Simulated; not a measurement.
# GeC+ (doublet): one geometry, many settings at distance Ge1–C2 = 2.099 Å

What do other methods and options give for GeC+ (doublet) at this geometry, and how long do they take?

The runs use an electronic-structure code, Gaussian basis; the settings change from run to run.

20 further runs of the same task are left out: 5 for a known fault of the program, 13 that didn't finish, 2 set aside as unsound or not needed. Runs told in other sessions of the task aren't counted.

## 1. The geometry

The geometry derives from a PBE0/def2-TZVP stationary point (not a proven minimum). One bond is set to the value named and the two fragments are kept rigid. No spin-orbit coupling is included. The filled d shell of Ge may be among the frozen orbitals whatever the setting's name suggests.

2 atoms, charge 1, spin multiplicity 2.

Atoms are counted from 1 here; the program's logs count them from 0.

Bond lengths: Ge1–C2 2.099 Å.

Coordinates:

```xyz
2
charge 1, multiplicity 2
Ge    0.0000    0.0000    0.0000
C     0.0000    0.0000    2.0990
```

## 2. MP2 on UHF/STO-3G

Contents of in.yaml:

```yaml
crystal:
  periodic: [false, false, false]
  atoms:
    - {symbol: Ge, position_ang: [0.000000, 0.000000, 0.000000]}
    - {symbol: C, position_ang: [0.000000, 0.000000, 2.099000]}
basis:
  gaussian: {orbitals: STO-3G}
total_charge: 1
magnetization: {spin_polarized: true, initial_magnetization: 1}
correlation: {method: mp2, electrons: all}
accuracy: high
output: {forces: true}
```

Command:

```
$ dft run in.yaml --threads 1 --pin off --events-out ev --progress --plain --max-ram 2393MiB
```

Standard output:

```text
Functional definition: HF
  name "HF"
  cite "Fock, Z. Phys. 61, 126 (1930) doi:10.1007/BF01340294"
  parent pbe
  exchange = exact_x
  correlation = 0
290 factors; integrals over basis functions are off by at most 4.7e-9 eV
mean field evaluation 1: about -56835.7633 eV, gradient 6.9e0 eV
mean field evaluation 2: about -56835.7843 eV, gradient 6.9e0 eV
mean field evaluation 4: about -56836.4001 eV, gradient 1.0e0 eV
mean field evaluation 8: about -56836.4751 eV, gradient 8.9e-3 eV
mean field evaluation 16: about -56836.4751 eV, gradient 9.6e-3 eV
mean field evaluation 32: about -56836.4716 eV, gradient 1.8e-1 eV
mean field evaluation 64: about -56836.5541 eV, gradient 2.1e-8 eV
mean field evaluation 96: about -56836.5541 eV, gradient 4.5e-6 eV
mean field evaluation 128: about -56836.8063 eV, gradient 1.2e-8 eV
mean field evaluation 160: about -56836.4758 eV, gradient 2.6e-1 eV
mean field evaluation 192: about -56837.1935 eV, gradient 8.9e-2 eV
mean field evaluation 224: about -56836.8063 eV, gradient 2.9e-5 eV
mean field evaluation 256: about -56837.0311 eV, gradient 5.6e-1 eV
mean field -56837.19438473 eV, -2088.7283680046 hartree, gradient 8.1e-8 eV, S^2 1.756806; 23 other end points of the search recorded, 0 dependent functions left out
reference -56837.19438473 eV, -2088.7283680046 hartree; 19, 18 occupied and 4, 5 virtual orbitals, 290 factors
second order -1.09283444 eV of doubles, -0.00000000 eV of singles
the calculation of the forces begins
Total energy: -56838.28721916 eV, -2088.7685289295 hartree
Atom 0 at     0.000000     0.000000     0.000000 Å, force    -0.000000    -0.000000     2.567458 eV/Å
Atom 1 at     0.000000     0.000000     2.099000 Å, force     0.000000     0.000000    -2.567458 eV/Å
Dipole moment:     0.023402    -0.000000     0.027520 e Å
```

It took 2.4 s on 1 thread of Intel Xeon at 2.60GHz, shared host.

From the report: ⟨S²⟩ of the determinant 1.757 (pure doublet: 0.75). The determinant of MP2 (⟨S²⟩ 1.76) is far from a pure spin state, so its energy mixes those of several spin states; that is harmless only where they are near-degenerate.

## 3. BCCD/6-31G

Contents of in.yaml:

```yaml
crystal:
  periodic: [false, false, false]
  atoms:
    - {symbol: Ge, position_ang: [0.000000, 0.000000, 0.000000]}
    - {symbol: C, position_ang: [0.000000, 0.000000, 2.099000]}
basis:
  gaussian: {orbitals: 6-31G}
total_charge: 1
magnetization: {spin_polarized: false, initial_magnetization: 1}
hamiltonian: {xc: {name: r2SCAN}}
correlation: {method: bccd, electrons: valence}
scf: {lower_state_search: full}
```

Launched as before.

Standard output, shortened:

```text
Functional definition: r2SCAN
  name "r2SCAN"
  cite "Furness, Kaplan, Ning, Perdew & Sun, J. Phys. Chem. Lett. 11, 8208 (2020) doi:10.1021/acs.jpclett.0c02405"
  cite "Furness, Kaplan, Ning, Perdew & Sun, J. Phys. Chem. Lett. 11, 9248 (2020) doi:10.1021/acs.jpclett.0c03077"
  parent r2scan
[...]
377 factors; integrals over basis functions are off by at most 5.6e-4 eV
[...]
mean field -57528.41005744 eV, -2114.1300754540 hartree, gradient 3.2e-6 eV, S^2 0.750000; 19 other end points of the search recorded, 0 dependent functions left out
[...]
unrestricted determinant -57481.79863445 eV, -2112.4171372537 hartree, S^2 1.7735
10 core orbitals not correlated: weight in the atoms' cores, before any rotation towards them, 1.000 or more for the frozen orbitals, at most 0.000 for the correlated occupied ones
reference -57480.63283280 eV, -2112.3742948331 hartree; 9, 8 occupied and 19, 20 virtual orbitals, 377 factors
second order -6.78597751 eV of doubles, -0.25957240 eV of singles
cycle   1  -6.89969551 eV  change    1.4e-1 eV  update   8.5e-2
[...]
cycle  15  -7.32236665 eV  change    1.3e-5 eV  update   1.8e-5
Total energy: -57487.95519944 eV, -2112.6433868440 hartree
```

Run time: 16 s. Hardware: 1 thread of Intel Xeon at 2.60GHz, shared host.

From the report: correlation -7.3224 eV; largest double amplitude 0.10.

## 4. MP2 on UHF/cc-pVDZ

Contents of in.yaml:

```yaml
crystal:
  periodic: [false, false, false]
  atoms:
    - {symbol: Ge, position_ang: [0.000000, 0.000000, 0.000000]}
    - {symbol: C, position_ang: [0.000000, 0.000000, 2.099000]}
basis:
  gaussian: {orbitals: cc-pVDZ}
total_charge: 1
magnetization: {spin_polarized: true, initial_magnetization: 1}
correlation: {method: mp2, electrons: outside_noble_gas}
```

The command is unchanged.

Standard output, shortened:

```text
Functional definition: HF
  name "HF"
  cite "Fock, Z. Phys. 61, 126 (1930) doi:10.1007/BF01340294"
  parent pbe
[...]
462 factors; integrals over basis functions are off by at most 7.8e-4 eV
[...]
mean field -57490.61449253 eV, -2112.7411140624 hartree, gradient 3.5e-6 eV, S^2 1.777452; 17 other end points of the search recorded, 0 dependent functions left out
15 core orbitals not correlated: weight in the atoms' cores, before any rotation towards them, 1.000 or more for the frozen orbitals, at most 0.000 for the correlated occupied ones
reference -57490.61449253 eV, -2112.7411140624 hartree; 4, 3 occupied and 22, 23 virtual orbitals, 462 factors
second order -2.85507124 eV of doubles, -0.00000000 eV of singles
Total energy: -57493.46956378 eV, -2112.8460359954 hartree
```

Wall time 6.5 s (1 thread of Intel Xeon at 2.60GHz, shared host).

From the report: ⟨S²⟩ of the determinant 1.777 (pure doublet: 0.75). The determinant of MP2 (⟨S²⟩ 1.78) is far from a pure spin state, so its energy mixes those of several spin states; that is harmless only where they are near-degenerate.

## 5. BCCD(T) on UHF/cc-pVDZ

Contents of in.yaml:

```yaml
crystal:
  periodic: [false, false, false]
  atoms:
    - {symbol: Ge, position_ang: [0.000000, 0.000000, 0.000000]}
    - {symbol: C, position_ang: [0.000000, 0.000000, 2.099000]}
basis:
  gaussian: {orbitals: cc-pVDZ, fitting: {mean_field: def2-universal-jkfit}, point_charges: [{charge: -1.00, position_ang: [3.035, 0.378, -0.144]}]}
total_charge: 1
magnetization: {spin_polarized: true, initial_magnetization: 1}
correlation: {method: bccd_t, electrons: outside_noble_gas}
scf: {omitted_lower_state_checks: [cluster_reference]}
```

Launched as before.

Standard output, shortened:

```text
Functional definition: HF
  name "HF"
  cite "Fock, Z. Phys. 61, 126 (1930) doi:10.1007/BF01340294"
  parent pbe
[...]
341 factors; integrals over basis functions are off by at most 3.1e-2 eV
[...]
mean field -57495.69637134 eV, -2112.9278696639 hartree, gradient 2.2e-6 eV, S^2 1.684446; 16 other end points of the search recorded, 0 dependent functions left out
15 core orbitals not correlated: weight in the atoms' cores, before any rotation towards them, 1.000 or more for the frozen orbitals, at most 0.000 for the correlated occupied ones
reference -57495.69637134 eV, -2112.9278696639 hartree; 4, 3 occupied and 22, 23 virtual orbitals, 341 factors
second order -2.83323815 eV of doubles, -0.00000000 eV of singles
cycle   1  -3.47735693 eV  change   -6.4e-1 eV  update   8.6e-2
[...]
cycle  66  -3.95831107 eV  change    7.5e-7 eV  update   1.4e-6
perturbative correction -0.25272224 eV, -0.0092873710 hartree
WARN: the results are in doubt because among natural orbitals full CI differs from the method by +0.594 eV
Total energy: -57499.90740465 eV, -2113.0826222838 hartree
In doubt: among natural orbitals full CI differs from the method by +0.594 eV
Checks for a lower state left out: cluster_reference
```

It took 7.5 s on 1 thread of Intel Xeon at 2.60GHz, shared host.

From the report: ⟨S²⟩ of the determinant 1.684 (pure doublet: 0.75); correlation -4.2110 eV; largest double amplitude 0.10. The determinant of BCCD(T) (⟨S²⟩ 1.68) is far from a pure spin state, so its energy mixes those of several spin states; that is harmless only where they are near-degenerate. The program marks this result as in doubt; its last lines say why.

## 6. BCCD on ROHF/cc-pVDZ

Contents of in.yaml:

```yaml
crystal:
  periodic: [false, false, false]
  atoms:
    - {symbol: Ge, position_ang: [0.000000, 0.000000, 0.000000]}
    - {symbol: C, position_ang: [0.000000, 0.000000, 2.099000]}
basis:
  gaussian: {orbitals: cc-pVDZ}
total_charge: 1
magnetization: {spin_polarized: false, initial_magnetization: 1}
hamiltonian: {pseudopotentials: {relativity: scalar}}
correlation: {method: bccd, electrons: outside_noble_gas}
scf: {lower_state_search: off}
```

Launched as before.

Standard output, shortened:

```text
Functional definition: HF
  name "HF"
  cite "Fock, Z. Phys. 61, 126 (1930) doi:10.1007/BF01340294"
  parent pbe
[...]
462 factors; integrals over basis functions are off by at most 7.8e-4 eV
[...]
mean field -57955.92470824 eV, -2129.8409490910 hartree, gradient 2.0e-6 eV, S^2 0.750000; 0 other end points of the search recorded, 0 dependent functions left out
15 core orbitals not correlated: weight in the atoms' cores, before any rotation towards them, 1.000 or more for the frozen orbitals, at most 0.000 for the correlated occupied ones
reference -57955.92470824 eV, -2129.8409490910 hartree; 4, 3 occupied and 22, 23 virtual orbitals, 462 factors
second order -3.31694243 eV of doubles, -0.05101558 eV of singles
cycle   1  -4.07976308 eV  change   -7.1e-1 eV  update   8.5e-2
[...]
cycle  15  -4.47658125 eV  change    4.2e-6 eV  update   5.1e-6
Total energy: -57960.40128949 eV, -2130.0054604176 hartree
Relativity: scalar
Checks for a lower state left out: stability, starts, cluster_reference, orbital_swaps, neighbouring_geometries, increment
```

Wall time 1 s (1 thread of Intel Xeon at 2.60GHz, shared host).

From the report: correlation -4.4766 eV; largest double amplitude 0.08.

## 7. CASSCF(1,6)/def2-SVP

Contents of in.yaml:

```yaml
crystal:
  periodic: [false, false, false]
  atoms:
    - {symbol: Ge, position_ang: [0.000000, 0.000000, 0.000000]}
    - {symbol: C, position_ang: [0.000000, 0.000000, 2.099000]}
basis:
  gaussian: {orbitals: def2-SVP}
total_charge: 1
magnetization: {spin_polarized: false, initial_magnetization: 1}
correlation: {active_space: {window: {electrons: 1, orbitals: 6}}}
output: {forces: true}
```

Launched as before.

Standard output, shortened:

```text
Functional definition: HF
  name "HF"
  cite "Fock, Z. Phys. 61, 126 (1930) doi:10.1007/BF01340294"
  parent pbe
[...]
460 factors; integrals over basis functions are off by at most 5.3e-4 eV
[...]
mean field -57482.24809733 eV, -2112.4336547096 hartree, gradient 1.8e-6 eV, S^2 0.750000; 14 other end points of the search recorded, 0 dependent functions left out
reference -57482.24809733 eV, -2112.4336547096 hartree; 19, 18 occupied and 27, 28 virtual orbitals, 460 factors
state -57482.24809733 eV, -2112.4336547096 hartree
[...]
Total energy: -57482.24809733 eV, -2112.4336547096 hartree
Atom 0 at     0.000000     0.000000     0.000000 Å, force     0.000000     0.000000     0.536817 eV/Å
Atom 1 at     0.000000     0.000000     2.099000 Å, force    -0.000000    -0.000000    -0.536817 eV/Å
Dipole moment:     0.000000     0.000000    -0.269184 e Å
```

Wall time 7.5 s (1 thread of Intel Xeon at 2.60GHz, shared host).

From the report: 6 determinants; active occupations 1.00, 0.00, 0.00, 0.00, 0.00, 0.00. With so small a space the active step adds no correlation: the energy is the mean field's.

## 8. MP2 on ROHF/6-31G*

Contents of in.yaml:

```yaml
crystal:
  periodic: [false, false, false]
  atoms:
    - {symbol: Ge, position_ang: [0.000000, 0.000000, 0.000000]}
    - {symbol: C, position_ang: [0.000000, 0.000000, 2.099000]}
basis:
  gaussian: {orbitals: "6-31G*"}
total_charge: 1
magnetization: {spin_polarized: false, initial_magnetization: 1}
correlation: {method: mp2, electrons: valence}
output: {forces: true}
```

The command is unchanged.

Standard output, shortened:

```text
Functional definition: HF
  name "HF"
  cite "Fock, Z. Phys. 61, 126 (1930) doi:10.1007/BF01340294"
  parent pbe
[...]
452 factors; integrals over basis functions are off by at most 7.4e-4 eV
[...]
mean field -57482.72142753 eV, -2112.4510492736 hartree, gradient 9.8e-7 eV, S^2 0.750000; 11 other end points of the search recorded, 0 dependent functions left out
unrestricted determinant -57483.57056356 eV, -2112.4822544472 hartree, S^2 1.7777
10 core orbitals not correlated: weight in the atoms' cores, before any rotation towards them, 1.000 or more for the frozen orbitals, at most 0.000 for the correlated occupied ones
reference -57482.72142753 eV, -2112.4510492736 hartree; 9, 8 occupied and 31, 32 virtual orbitals, 452 factors
second order -8.04014296 eV of doubles, -0.04801554 eV of singles
[...]
Total energy: -57490.80958603 eV, -2112.7482836163 hartree
Atom 0 at     0.000000     0.000000     0.000000 Å, force    -0.000000    -0.000000     0.242764 eV/Å
Atom 1 at     0.000000     0.000000     2.099000 Å, force     0.000000     0.000000    -0.242764 eV/Å
Dipole moment:     0.000000    -0.000000    -0.095441 e Å
```

It took 4.4 s on 1 thread of Intel Xeon at 2.60GHz, shared host.

## 9. BCCD on UHF/def2-SVP

Contents of in.yaml:

```yaml
crystal:
  periodic: [false, false, false]
  atoms:
    - {symbol: Ge, position_ang: [0.000000, 0.000000, 0.000000]}
    - {symbol: C, position_ang: [0.000000, 0.000000, 2.099000]}
basis:
  gaussian: {orbitals: def2-SVP}
total_charge: 1
magnetization: {spin_polarized: true, initial_magnetization: 1}
correlation: {method: bccd, electrons: outside_noble_gas}
scf: {omitted_lower_state_checks: [cluster_reference]}
```

The command is unchanged.

Standard output, shortened:

```text
Functional definition: HF
  name "HF"
  cite "Fock, Z. Phys. 61, 126 (1930) doi:10.1007/BF01340294"
  parent pbe
[...]
460 factors; integrals over basis functions are off by at most 5.3e-4 eV
[...]
mean field -57483.13585221 eV, -2112.4662791000 hartree, gradient 4.3e-6 eV, S^2 1.784999; 17 other end points of the search recorded, 0 dependent functions left out
15 core orbitals not correlated: weight in the atoms' cores, before any rotation towards them, 1.000 or more for the frozen orbitals, at most 0.000 for the correlated occupied ones
reference -57483.13585221 eV, -2112.4662791000 hartree; 4, 3 occupied and 27, 28 virtual orbitals, 460 factors
second order -2.83830653 eV of doubles, -0.00000000 eV of singles
cycle   1  -3.46082551 eV  change   -6.2e-1 eV  update   9.1e-2
[...]
cycle  29  -3.97965794 eV  change    1.1e-6 eV  update   3.9e-6
WARN: the results are in doubt because among natural orbitals full CI differs from the method by +0.608 eV
Total energy: -57487.11551015 eV, -2112.6125288316 hartree
In doubt: among natural orbitals full CI differs from the method by +0.608 eV
Checks for a lower state left out: cluster_reference
```

Wall time 8 s (1 thread of Intel Xeon at 2.60GHz, shared host).

From the report: ⟨S²⟩ of the determinant 1.785 (pure doublet: 0.75); correlation -3.9797 eV; largest double amplitude 0.11. The determinant of BCCD (⟨S²⟩ 1.78) is far from a pure spin state, so its energy mixes those of several spin states; that is harmless only where they are near-degenerate. The program marks this result as in doubt; its last lines say why.

## 10. CISD/def2-SVP

Contents of in.yaml:

```yaml
crystal:
  periodic: [false, false, false]
  atoms:
    - {symbol: Ge, position_ang: [0.000000, 0.000000, 0.000000]}
    - {symbol: C, position_ang: [0.000000, 0.000000, 2.099000]}
basis:
  gaussian: {orbitals: def2-SVP}
total_charge: 1
magnetization: {spin_polarized: false, initial_magnetization: 1}
correlation: {active_space: {ras: {orbitals: [8, 1, 27], electrons: 17, max_holes: 2, max_particles: 2}, fixed_orbitals: true}}
```

Same command.

Standard output, shortened:

```text
Functional definition: HF
  name "HF"
  cite "Fock, Z. Phys. 61, 126 (1930) doi:10.1007/BF01340294"
  parent pbe
[...]
460 factors; integrals over basis functions are off by at most 5.3e-4 eV
[...]
mean field -57482.24809733 eV, -2112.4336547096 hartree, gradient 1.5e-6 eV, S^2 0.750000; 14 other end points of the search recorded, 0 dependent functions left out
reference -57482.24809733 eV, -2112.4336547096 hartree; 19, 18 occupied and 27, 28 virtual orbitals, 460 factors
state -57489.21505070 eV, -2112.6896855236 hartree
Total energy: -57489.21505070 eV, -2112.6896855236 hartree
```

Run time: 12 s. Hardware: 1 thread of Intel Xeon at 2.60GHz, shared host.

From the report: 31,053 determinants.

## 11. The runs in one table

Where basis and cores are those of an earlier FCI/cc-pVDZ run (-57494.4845 eV), and the records show the same count of frozen orbitals and kind of state, the miss against it is given; a blank cell means that this couldn't be shown. † marks a result that the program doubts.

| level | correlated | functions | energy (eV) | from FCI (meV) | time |
| --- | --- | --- | --- | --- | --- |
| MP2 on UHF/STO-3G | all | 23 | -56838.2872 |  | 2.4 s |
| BCCD/6-31G (on r2SCAN orbitals) | valence | 38 | -57487.9552 |  | 16 s |
| MP2 on UHF/cc-pVDZ | outside noble gas | 41 | -57493.4696 | 1014.9 | 6.5 s |
| BCCD(T) on UHF/cc-pVDZ (beside a point charge) † | outside noble gas | 41 | -57499.9074 |  | 7.5 s |
| BCCD on ROHF/cc-pVDZ (relativity set) | outside noble gas | 41 | -57960.4013 |  | 1 s |
| CASSCF(1,6)/def2-SVP |  | 46 | -57482.2481 |  | 7.5 s |
| MP2 on ROHF/6-31G* | valence | 50 | -57490.8096 |  | 4.4 s |
| BCCD on UHF/def2-SVP † | outside noble gas | 46 | -57487.1155 |  | 8 s |
| CISD/def2-SVP | valence | 46 | -57489.2151 |  | 12 s |

## 12. Results

| quantity | value |
| --- | --- |
| runs | 9 |
| quickest | BCCD on ROHF/cc-pVDZ (relativity set), 1 s |
| slowest | BCCD/6-31G (on r2SCAN orbitals), 16 s |

**Reading.** Total energies in different bases, with other cores or another treatment of relativity can't be set against each other. «valence» and «outside noble gas» are the program's key words; the logs give how many orbitals each freezes, and for Ga to Kr the 3d shell needn't follow the word's plain sense. BCCD/6-31G (on r2SCAN orbitals) took 15 times as long as BCCD on ROHF/cc-pVDZ (relativity set); the jobs differ in more than the method.
